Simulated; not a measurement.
Runs of the program on RuW. It takes space group P-6m2 (No. 187, hexagonal). The conventional cell has a = 2.767 Å, b = 2.767 Å, c = 4.462 Å, α = 90.00°, β = 90.00°, γ = 120.00°. W (site symmetry -6m2) has 6 Ru at 2.74 Å and 6 W at 2.77 Å as nearest neighbours. Ru (site symmetry -6m2) has 6 W at 2.74 Å and 6 Ru at 2.77 Å as nearest neighbours. The cell comes from a database or a generator and needn't be the stable form of this composition.

```csv
task,level,spin,k mesh,cutoff (eV),q mesh,points for each segment of the path,atoms under strain,gap on the mesh (eV),pressure (GPa),V0 of scaled cells (Å³/atom),B0 (GPa)
equation of state,LDA,off,11 × 11 × 6,420,-,-,-,-,-,14.27,342
phonons,PBEsol,off,10 × 10 × 6,420,2 × 2 × 2,8,-,none,-,-,-
band structure,PBEsol,"SOC, no magnetisation",11 × 11 × 6,420,-,14,-,none,-5.5,-,-
equation of state,r2SCAN,off,11 × 11 × 6,500,-,-,-,-,-,(b),(a)
elastic constants,PBEsol,off,10 × 10 × 6,420,-,-,clamped,none,-5.1,-,-
```

Alike in all rows: potentials or basis built-in PAW; cell as given; smearing fermi-dirac 0.05 eV.

Task: Estimate the missing entries.

Result: (a) 320; (b) 14.71.

Caveats: the PAW data sets come from PBE, with cores solved anew for the run's functional, which leaves a small shift of forces and pressure (some runs); the cell was scaled at fixed shape and fractional positions, which overstates the stiffness of a crystal with free parameters, most of all of layers and chains (some runs); the PAW data sets were made with another functional, which shifts forces and pressure a little (some runs); the cell is more than 3 GPa from zero pressure, which shifts response properties (some runs); elastic constants of metals need much finer meshes, so these are rough (some runs).

A k mesh can miss the band edges, and rows without SOC leave out spin-orbit coupling on Ru, W.

A gap of «none» marks a metal or a gap under the smearing width.

Wall-clock times: PBEsol band structure with spin-orbit coupling (2 atoms), 9 s; PBEsol elastic-constant run (2 atoms), 9.7 s; LDA equation of state (2 atoms), 14 s; r2SCAN equation of state (2 atoms), 32 s; PBEsol phonon run, 36 s. They ran on 2 threads of Intel Xeon 6975P-C (Granite Rapids) or Intel Xeon at 2.7 GHz. Launch command of the longest: `dft run input.yaml --threads 2 --pin off --max-ram 5632MiB --backend cpu --events-out ev --progress --plain --runs-dir out`. The times give a sense of scale, and aren't a controlled comparison. The hosts were shared with other jobs. The program was a development build.
